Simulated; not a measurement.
# NaPd3O4: from the listed structure to its properties, part 2 of 2

This session takes NaPd3O4 and sets out to relax cell and atoms and compute bands, density of states and charges.

DFT PBEsol, scalar-relativistic, plane waves, PAW.

### Step 4. Electronic structure at the relaxed geometry

Contents of input.yaml:

```yaml
crystal:
  lattice:
    - [5.6432302961, 0.0, 0.0]
    - [0.0, 5.6432302961, 0.0]
    - [0.0, 0.0, 5.6432302961]
  atoms:
    - { symbol: Na, position: [0.5, 0.5, 0.5] }
    - { symbol: Na, position: [0.0, 0.0, 0.0] }
    - { symbol: Pd, position: [0.75, 0.0, 0.5] }
    - { symbol: Pd, position: [0.0, 0.5, 0.25] }
    - { symbol: Pd, position: [0.0, 0.5, 0.75] }
    - { symbol: Pd, position: [0.25, 0.0, 0.5] }
    - { symbol: Pd, position: [0.5, 0.75, 0.0] }
    - { symbol: Pd, position: [0.5, 0.25, 0.0] }
    - { symbol: O, position: [0.75, 0.25, 0.25] }
    - { symbol: O, position: [0.25, 0.25, 0.75] }
    - { symbol: O, position: [0.25, 0.75, 0.25] }
    - { symbol: O, position: [0.75, 0.75, 0.75] }
    - { symbol: O, position: [0.25, 0.25, 0.25] }
    - { symbol: O, position: [0.75, 0.75, 0.25] }
    - { symbol: O, position: [0.75, 0.25, 0.75] }
    - { symbol: O, position: [0.25, 0.75, 0.75] }
basis:
  ecutwfc: 420
kpoints:
  mp_grid: { grid: [6, 6, 6] }
  band_path:
    path:
      - [[0.0, 0.0, 0.0], [0.0, 0.5, 0.0], [0.5, 0.5, 0.0], [0.0, 0.0, 0.0], [0.5, 0.5, 0.5], [0.0, 0.5, 0.0]]
      - [[0.5, 0.5, 0.5], [0.5, 0.5, 0.0]]
    npoints: 10
hamiltonian:
  xc: pbesol
scf:
  occupations: { method: gaussian, width: 0.1 }
  n_extra_bands: 40
output:
  forces: true
  stress: true
  eigenvalues: true
  populations: true
  dos: { projected: true, de: 0.02, nscf_kmesh: { grid: [9, 9, 9] } }
  bader: false
  write_density: true
  write_potential: true
  elf: true
  volumetric_format: npy
```

On the command line:

```bash
$ dft run input.yaml --threads 4 --pin off --max-ram 10240MiB --backend cpu --events-out ev --progress --plain --runs-dir out
```

Log:

```text
Warning: RAYON_NUM_THREADS=4 ignored (pool sized by the plan → 4); use --threads N
scf.n_extra_bands = 40 over 87 filled bands (N_el = 174.0): the run solves 127 bands
Engine: dft, aarch64-unknown-linux-gnu
Pseudopotentials: kind: paw
Pseudopotential: Na, paw, valence charge 9, recommended cutoff 420 eV (normal), Na.paw
Pseudopotential: Pd, paw, valence charge 18, recommended cutoff 420 eV (normal), Pd.paw
Pseudopotential: O, paw, valence charge 6, recommended cutoff 420 eV (normal), O.paw
Functional definition: PBEsol
  exchange = pbesol_x
  correlation = pbesol_c
Crystal: 16 atoms, lattice volume = 179.715 Å³
Basis set: ecut = 420 eV, 3431 PW (Γ), exchange–correlation on 80×80×80 points (8 copies of the dense FFT grid, shifted against one another)
Bands: 127, of which v1, the nominal top of the filled ones, is band 87 counted from 1 (86 counted from 0)
Symmetry: 48 space group operations
Space group: Pm-3n (ITA 223), of the structure as read, at distance tolerance 5.6e-5 Å
k-points: 20 of 216
Non-local potential: Na, projectors of the file, l = 0: 3, l = 1: 2, l = 2: 1
Non-local potential: Pd, projectors of the file, l = 0: 2, l = 1: 2, l = 2: 2, l = 3: 1
Non-local potential: O, projectors of the file, l = 0: 2, l = 1: 2, l = 2: 1
PAW form: soft (Blöchl's): semilocal exchange-correlation on the pseudo side does not see the compensation charge
PAW frozen core: Na, regenerated for the run's functional, and the local potential with it (the file was generated under x = pbe(κ = 0.804, μ = 0.2195149727645171), c = pbe(β = 0.06672455060314922))
PAW frozen core: Pd, regenerated for the run's functional, and the local potential with it (the file was generated under x = pbe(κ = 0.804, μ = 0.2195149727645171), c = pbe(β = 0.06672455060314922))
PAW frozen core: O, regenerated for the run's functional, and the local potential with it (the file was generated under x = pbe(κ = 0.804, μ = 0.2195149727645171), c = pbe(β = 0.06672455060314922))
PAW one-centre angular grid: Na, 110 points (default); XC on 64 Gauss nodes
PAW one-centre angular grid: Pd, 590 points (default); XC on 64 Gauss nodes
PAW one-centre angular grid: O, 110 points (default); XC on 64 Gauss nodes
Initial density: superposition of atomic densities (neutral atoms: chi_scale 0, normalization atom), corrected by the library's trained network
Initial wavefunctions: pseudopotential atomic-orbital guess
Functional: x = pbesol(κ = 0.804, μ = 0.12345679012345678), c = pbesol(β = 0.046)
SCF iter   1: F=—  HF=-48871.021974 eV  |F-HF|=—  |Δ(HF+E_count)|=         —  Δρ=2.07e-2  dr2=3.74e-1  ethr=1.77e-3  ⟨swp⟩=5.1  Hψ=9711  notcnv=0  defer=229
preconditioner: auto → Kerker (q_TF=auto, 2.714 Å⁻¹)  [metal: Δε(μ)=0.035 eV  Ē_g=17.769 eV  σ=0.100 eV  W_gap=0.20  n_scr=56 (ndim 8)  ℏωp=30.6 eV  f_vac=0.003  D(μ)=7.02/eV (n_scr^D=56)]
SCF iter   2: F=—  HF=-48870.918377 eV  |F-HF|=—  |Δ(HF+E_count)|=   1.04e-1  Δρ=9.13e-3  dr2=8.86e-2  ethr=2.15e-4  ⟨swp⟩=1.6  Hψ=2987  notcnv=0  defer=506
SCF iter   3: F=—  HF=-48870.888749 eV  |F-HF|=—  |Δ(HF+E_count)|=   2.96e-2  Δρ=1.59e-3  dr2=5.30e-3  ethr=5.09e-5  ⟨swp⟩=2.1  Hψ=2964  notcnv=0  defer=506
SCF iter   4: F=—  HF=-48870.887996 eV  |F-HF|=—  |Δ(HF+E_count)|=   7.53e-4  Δρ=5.63e-4  dr2=1.23e-3  ethr=3.05e-6  ⟨swp⟩=1.0  Hψ=1889  notcnv=0  defer=506
SCF iter   5: F=—  HF=-48870.887662 eV  |F-HF|=—  |Δ(HF+E_count)|=   3.34e-4  Δρ=2.36e-4  dr2=2.51e-4  ethr=7.10e-7  ⟨swp⟩=2.1  Hψ=2573  notcnv=0  defer=506
SCF iter   6: F=—  HF=-48870.887561 eV  |F-HF|=—  |Δ(HF+E_count)|=   1.01e-4  Δρ=1.10e-4  dr2=3.15e-5  ethr=1.44e-7  ⟨swp⟩=2.0  Hψ=2878  notcnv=0  defer=506
SCF iter   7: F=—  HF=-48870.887280 eV  |F-HF|=—  |Δ(HF+E_count)|=   2.80e-4  Δρ=4.77e-5  dr2=3.26e-6  ethr=1.81e-8  ⟨swp⟩=2.0  Hψ=2833  notcnv=0  defer=506
SCF iter   8: F=—  HF=-48870.887280 eV  |F-HF|=—  |Δ(HF+E_count)|=   4.44e-7  Δρ=1.23e-5  dr2=1.84e-7  ethr=1.87e-9  ⟨swp⟩=2.0  Hψ=3026  notcnv=0  defer=506
SCF iter   9: F=-48870.887280 eV  HF=-48870.887280 eV  |F-HF|=1.70e-9  |Δ(HF+E_count)|=   5.05e-8  Δρ=2.31e-6  dr2=7.22e-9  ethr=5.75e-11  ⟨swp⟩=14.2  Hψ=18288  notcnv=0
SCF 1 converged in 9 iterations: F = -48870.887280 eV  dr2 = 7.22e-9
NSCF: frozen V_eff on 62 k-points
NSCF: frozen V_eff on 35 k-points
SCF converged after 9 iterations
Free energy (F): -48870.887280 eV
Harris-Foulkes:  -48870.887280 eV  (|F-HF|=1.70e-9)
Internal energy: -48870.848037 eV  (E = F + TS)
E sigma→0 (E₀):  -48870.867658 eV
Entropy (-TS):   -0.039243 eV (-2.453 meV/atom)
Fermi energy:    12.631324 eV
--- Per-component energies (eV) ---
  E_band       = -1702.218122
  E_kinetic    = 4698.073926
  E_local      = -17137.557595  (includes V_loc(G=0)·N_el)
  E_nonlocal   = 1934.793528
  E_hartree    = 6616.268367
  E_xc         = -1658.781944
  E_vxc        = -2105.471563  (∫ρ·V_xc dr)
  E_paw        = -23824.946898  (= ΣΔE_a)
  E_vpaw       = -2324.612542  (= ΣTr[D̂ρ^β])
  E_aug_tail   = 0.020865  (compensation charges beyond the density's cutoff)
  E_ewald      = -19500.925121
  E_core_change = 2.206835  (= ΣΔE_core)
  E_smearing   = -0.039243  (= −TS)
  E_closure    = 0.000000  (closes the sum)
  Σ components = -48870.887280   (vs F -48870.887280, Δ=0.00e0)
--- Forces (eV/Å), atoms counted from 1 ---
  atom   1  Na     0.00000000    -0.00000000     0.00000000
  atom   2  Na     0.00000000     0.00000000     0.00000000
  atom   3  Pd    -0.00000000    -0.00000000     0.00000000
  atom   4  Pd    -0.00000000     0.00000000    -0.00000000
  atom   5  Pd    -0.00000000     0.00000000    -0.00000000
  atom   6  Pd    -0.00000000     0.00000000     0.00000000
  atom   7  Pd    -0.00000000     0.00000000     0.00000000
  atom   8  Pd     0.00000000    -0.00000000     0.00000000
  atom   9  O     -0.00000000     0.00000000    -0.00000000
  atom  10  O      0.00000000    -0.00000000    -0.00000000
  atom  11  O      0.00000000    -0.00000000    -0.00000000
  atom  12  O      0.00000000    -0.00000000    -0.00000000
  atom  13  O     -0.00000000     0.00000000     0.00000000
  atom  14  O      0.00000000    -0.00000000     0.00000000
  atom  15  O     -0.00000000     0.00000000    -0.00000000
  atom  16  O      0.00000000     0.00000000     0.00000000
  max |Σ_I F_I| component: 2.15e-17 eV/Å
--- Stress (GPa, compression-positive) ---
       -0.001476      -0.000000       0.000000
        0.000000      -0.001476      -0.000000
        0.000000       0.000000      -0.001476
  P = ⅓ Tr σ = -0.0015 GPa (-0.015 kbar)
--- Band table (eV; the first three rows and the last of 20) ---
  k-point 0: bands = ["-72.1544", "-72.1521", "-72.1521", "-72.1406", "-72.1406", "-72.1406", "-38.0589", "-38.0589", "-38.0589", "-38.0363", "-38.0363", "-38.0363", "-38.0306", "-38.0306", "-38.0306", "-38.0244", "-38.0244", "-38.0244", "-37.6529", "-37.6529", "-37.6454", "-37.4911", "-37.4911", "-37.4911", "-36.7595", "-36.7592", "-8.9261", "-8.9261", "-8.9261", "-8.8825", "-8.8825", "-8.8825", "-6.3915", "-5.4367", "-5.4367", "-5.4367", "-5.3637", "-5.1950", "-5.1950", "-5.1950", "5.5473", "5.5473", "6.2023", "6.2093", "6.2093", "6.2363", "6.2363", "6.2363", "6.7862", "6.7862", "6.7862", "6.8554", "6.8554", "6.8554", "8.4302", "8.5222", "8.5222", "8.6279", "8.6279", "8.6279", "9.7165", "9.7165", "9.7165", "9.7602", "9.7602", "9.7602", "10.1550", "10.1550", "10.1550", "10.1987", "10.1987", "10.1987", "10.3893", "10.3893", "10.8623", "10.8623", "10.8623", "11.4389", "12.1894", "12.1894", "12.1894", "12.2123", "12.2123", "12.2123", "12.2301", "12.5097", "13.1660", "13.1660", "13.1660", "15.2664", "15.2664", "15.2664", "15.8803", "15.8803", "15.9503", "16.6879", "16.6879", "19.8275", "19.9684", "19.9684", "19.9684", "21.3166", "21.3166", "21.3254", "25.1026", "25.1026", "25.1026", "25.5928", "25.5928", "25.5928", "25.8298", "26.0066", "26.0066", "26.0066", "26.3780", "26.3780", "26.3780", "28.6501", "28.6501", "29.9219", "29.9219", "29.9219", "30.2576", "30.2576", "30.2576", "30.9319", "30.9319"]
  k-point 1: bands = ["-72.1541", "-72.1523", "-72.1516", "-72.1414", "-72.1406", "-72.1406", "-38.0591", "-38.0591", "-38.0570", "-38.0372", "-38.0372", "-38.0355", "-38.0325", "-38.0289", "-38.0289", "-38.0253", "-38.0250", "-38.0250", "-37.6525", "-37.6494", "-37.6386", "-37.5019", "-37.4911", "-37.4911", "-36.7595", "-36.7592", "-8.9244", "-8.9230", "-8.9230", "-8.8871", "-8.8852", "-8.8852", "-6.3322", "-5.5070", "-5.4738", "-5.4738", "-5.3526", "-5.2064", "-5.1562", "-5.1562", "5.5589", "5.6378", "6.1083", "6.1266", "6.1526", "6.1526", "6.1625", "6.4370", "6.6532", "6.6532", "6.7808", "7.0750", "7.2741", "7.2741", "8.3147", "8.3147", "8.4555", "8.4983", "8.5212", "8.5729", "9.5531", "9.5531", "9.7650", "9.7669", "9.7715", "9.9900", "9.9900", "10.0019", "10.0019", "10.1422", "10.3336", "10.3336", "10.4038", "10.6461", "10.7498", "11.0255", "11.0255", "11.4741", "11.8858", "12.0654", "12.0654", "12.1672", "12.2353", "12.2353", "12.4276", "12.6668", "12.6779", "13.1386", "13.1386", "15.0528", "15.2137", "15.2137", "15.8978", "15.9017", "16.2040", "16.8946", "17.1387", "19.1664", "20.2044", "20.2252", "20.2252", "21.1972", "21.4912", "21.7069", "24.4380", "24.4380", "24.6727", "25.0121", "25.5223", "25.5223", "26.0252", "26.0252", "26.3178", "26.3866", "27.1414", "27.1435", "27.1435", "28.2560", "28.6396", "29.3207", "29.7643", "29.8821", "29.8821", "29.9974", "30.4447", "30.4447", "30.7441"]
  k-point 2: bands = ["-72.1535", "-72.1525", "-72.1496", "-72.1436", "-72.1406", "-72.1406", "-38.0596", "-38.0596", "-38.0520", "-38.0378", "-38.0377", "-38.0377", "-38.0334", "-38.0274", "-38.0270", "-38.0270", "-38.0259", "-38.0259", "-37.6516", "-37.6493", "-37.6106", "-37.5312", "-37.4911", "-37.4911", "-36.7594", "-36.7592", "-8.9192", "-8.9147", "-8.9147", "-8.8980", "-8.8927", "-8.8927", "-6.1678", "-5.6932", "-5.5287", "-5.5287", "-5.3219", "-5.2376", "-5.0978", "-5.0978", "5.5905", "5.6818", "5.9905", "5.9905", "5.9987", "6.0628", "6.3983", "6.7085", "6.7570", "6.8338", "6.8338", "7.5158", "7.6487", "7.6487", "7.9667", "7.9667", "8.0421", "8.3664", "8.5256", "8.5279", "9.2814", "9.2814", "9.5986", "9.5986", "9.7427", "9.7949", "9.9378", "10.0990", "10.2387", "10.2387", "10.4541", "10.4920", "10.6619", "10.6619", "10.6704", "11.3016", "11.3016", "11.5330", "11.5662", "11.6840", "11.9730", "11.9730", "12.1464", "12.1464", "12.1868", "12.4001", "13.0456", "13.0456", "13.2139", "14.5183", "15.1157", "15.1157", "15.9340", "15.9384", "16.8212", "17.4071", "17.8095", "18.4001", "20.1400", "20.8493", "20.8635", "20.8635", "21.9232", "22.3863", "23.4292", "23.4292", "24.0683", "24.7333", "25.5251", "25.5251", "26.0677", "26.0677", "26.7170", "27.1399", "27.5563", "28.1280", "28.1280", "28.2068", "28.5098", "28.7052", "29.0932", "29.2610", "29.8471", "29.9476", "29.9476", "30.8278", "30.8278"]
  k-point 19: bands = ["-72.1467", "-72.1467", "-72.1467", "-72.1467", "-72.1467", "-72.1467", "-38.0567", "-38.0567", "-38.0376", "-38.0376", "-38.0376", "-38.0376", "-38.0376", "-38.0376", "-38.0281", "-38.0281", "-38.0281", "-38.0281", "-37.5710", "-37.5710", "-37.5710", "-37.5710", "-37.5710", "-37.5710", "-36.7591", "-36.7591", "-8.9068", "-8.9068", "-8.9068", "-8.9068", "-8.9068", "-8.9068", "-5.5779", "-5.5779", "-5.5779", "-5.5779", "-5.5779", "-5.5779", "-5.1395", "-5.1395", "5.6973", "5.6973", "5.6973", "5.6973", "5.6973", "5.6973", "7.7159", "7.7159", "7.7159", "7.7159", "7.7159", "7.7159", "8.0898", "8.0898", "8.0898", "8.0898", "8.2380", "8.2380", "8.3664", "8.3664", "8.3664", "8.3664", "8.3664", "8.3664", "9.9187", "9.9187", "9.9187", "9.9187", "9.9187", "9.9187", "11.1033", "11.1033", "11.1033", "11.1033", "11.1033", "11.1033", "11.1602", "11.1602", "11.1602", "11.1602", "11.8492", "11.8492", "11.9003", "11.9003", "11.9003", "11.9003", "11.9003", "11.9003", "14.4251", "14.4251", "14.4251", "14.4251", "14.4251", "14.4251", "19.4726", "19.4726", "19.4726", "19.4726", "19.4726", "19.4726", "21.1715", "21.1715", "24.8381", "24.8381", "24.8381", "24.8381", "25.8472", "25.8472", "25.8472", "25.8472", "25.8472", "25.8472", "27.2145", "27.2145", "27.2145", "27.2145", "27.2145", "27.2145", "27.5875", "27.5875", "27.5875", "27.5875", "27.5875", "27.5875", "29.5785", "29.5785", "32.1519"]
--- Löwdin populations: 16 sites ---
  site symbol       q [e]
     0     Na      8.5612
     1     Na      8.5612
     2     Pd     16.6269
     3     Pd     16.6269
     4     Pd     16.6269
     5     Pd     16.6269
     6     Pd     16.6269
     7     Pd     16.6269
     8      O      6.9290
     9      O      6.9290
    10      O      6.9290
    11      O      6.9290
    12      O      6.9290
    13      O      6.9290
    14      O      6.9290
    15      O      6.9290
  spilling = 0.009680 (of n_electrons = 174.000000)
```

Run time: 65 s. Hardware: 4 threads of Arm Neoverse N1, shared host; peak memory 1.2 GiB.

Per atom:

```csv
atom,Löwdin electrons
Na1,8.56
Na2,8.56
Pd3,16.63
Pd4,16.63
Pd5,16.63
Pd6,16.63
Pd7,16.63
Pd8,16.63
O9,6.93
O10,6.93
O11,6.93
O12,6.93
O13,6.93
O14,6.93
O15,6.93
O16,6.93
```

The Löwdin counts miss 1.68 of the 174 electrons, which the atomic orbitals do not span, so they are no charges.

From bands.tsv, the levels nearest the Fermi level at the path's corners, in eV from the Fermi level:

| point | band 85 | band 86 | band 87 | band 88 | band 89 | band 90 | band 91 | band 92 |
| --- | --- | --- | --- | --- | --- | --- | --- | --- |
| Γ | -0.40 | -0.12 | 0.54 | 0.54 | 0.54 | 2.63 | 2.63 | 2.63 |
| X | -0.35 | -0.35 | 0.34 | 0.34 | 1.22 | 1.22 | 2.44 | 2.44 |
| M | -0.30 | -0.30 | -0.14 | -0.06 | 0.95 | 1.47 | 2.13 | 2.42 |
| Γ | -0.40 | -0.12 | 0.54 | 0.54 | 0.54 | 2.63 | 2.63 | 2.63 |
| R | -0.73 | -0.73 | -0.73 | -0.73 | 1.79 | 1.79 | 1.79 | 1.79 |
| X | -0.35 | -0.35 | 0.34 | 0.34 | 1.22 | 1.22 | 2.44 | 2.44 |
| R | -0.73 | -0.73 | -0.73 | -0.73 | 1.79 | 1.79 | 1.79 | 1.79 |
| M | -0.30 | -0.30 | -0.14 | -0.06 | 0.95 | 1.47 | 2.13 | 2.42 |

Counts of states by energy window (eV from the Fermi level), total and by projection:

```
from  to  total  Pd 4d  O 2p
  -7  -6  14.32   5.85  8.16
  -6  -5  10.12   3.70  6.10
  -5  -4  12.61   5.47  6.64
  -4  -3  10.86   5.50  4.97
  -3  -2  16.84  13.04  3.42
  -2  -1  10.63   7.26  2.93
  -1   0  17.93   9.58  7.52
   0   1   2.60   1.70  0.67
   1   2   4.38   2.25  1.63
   2   3   4.63   2.16  2.12
   3   4   2.54   1.08  1.28
   4   5   1.21   0.08  0.10
   5   6   4.04   0.20  0.36
```

A further 81 or so states lie below the table's range.

Density in a lattice plane of the grid's cell (edges 5.64 and 5.64 Å, at 0.250 of the third edge), which holds Pd and O.

Ten even steps from '0' (0.05 e/Å³) to '9' (13.63 e/Å³):
```
000000000147874100000000
000000000013431000000000
000001110000100001110000
000013431000000013431000
000024542000000024542000
000013431000000013431000
000001110000000001110000
000000000000000000000000
000000000000000000000000
000000000000000000000000
000000000000000000000000
000000000000000000000000
000001110000000001110000
000013431000000013431000
000024542000000024542000
000013431000000013431000
000001110000100001110000
000000000013431000000000
000000000147874100000000
000000000269996200000000
```
Columns run along the first of these edges and rows up along the second, over one cell in 24 and 20 even steps from the bottom left corner. Atoms in the plane (fractional): Pd at (0.50, 0.00), O at (0.75, 0.25), O at (0.25, 0.75), O at (0.25, 0.25), O at (0.75, 0.75).

ELF in the same plane.

Ten even steps from '0' (0.03) to '9' (0.83):
```
000012212455455421221000
001467752235653225776410
013799997323432379999731
015898789731113798789851
015896369951015996369851
014797789951015998779741
002579999740004799997520
000246665310001356664200
000011111000000011111000
000000000000000000000000
000011111000000011111000
000246665310001356664200
002579999740004799997520
014797789951015998779741
015896369951015996369851
015898789731113798789851
013799997323432379999731
001467752235653225776410
000012212455455421221000
000000013664246631000000
```
Columns run along the first of these edges and rows up along the second, over one cell in 24 and 20 even steps from the bottom left corner. Atoms in the plane (fractional): Pd at (0.50, 0.00), O at (0.75, 0.25), O at (0.25, 0.75), O at (0.25, 0.25), O at (0.75, 0.75).

Both are smooth fields of the valence electrons: close to the nuclei they are not physical.

The highest ELF values outside the cores: 0.88 in the shell around O, 0.6 Å from O.

### Step 5. Summary of results

What follows sums up all 2 parts. Changes of volume or cell count from the first structure of part 1.

| quantity | value |
| --- | --- |
| relaxed cell | a = 5.643 Å, b = 5.643 Å, c = 5.643 Å, α = 90.00°, β = 90.00°, γ = 90.00° |
| space group (0.01 Å) | Pm-3n (No. 223) |
| volume | 11.23 Å³/atom |
| formation energy (elements from runs with the same settings, not shown) | -0.81 eV/atom |
| gap | none (metal) |
| states at the Fermi level | 6.29 per eV per cell |

**Reading.** The relaxed volume is 1.4 % smaller than at the start. A measured lattice constant a of NaPd3O4 is 5.6479 Å (powder; quoted in “Bonding and Electronic Nature of the Anionic Framework in LaPd3S4”, 2022, arxiv:2207.03387); the calculated 5.643 Å misses it by -0.1 %. That is the cell relaxed with PBEsol, without thermal expansion or zero-point motion. It comes out metallic. Of the projected weight within 0.25 eV of the Fermi level, the largest part is Pd 4d (62 %) and O 2p (34 %).
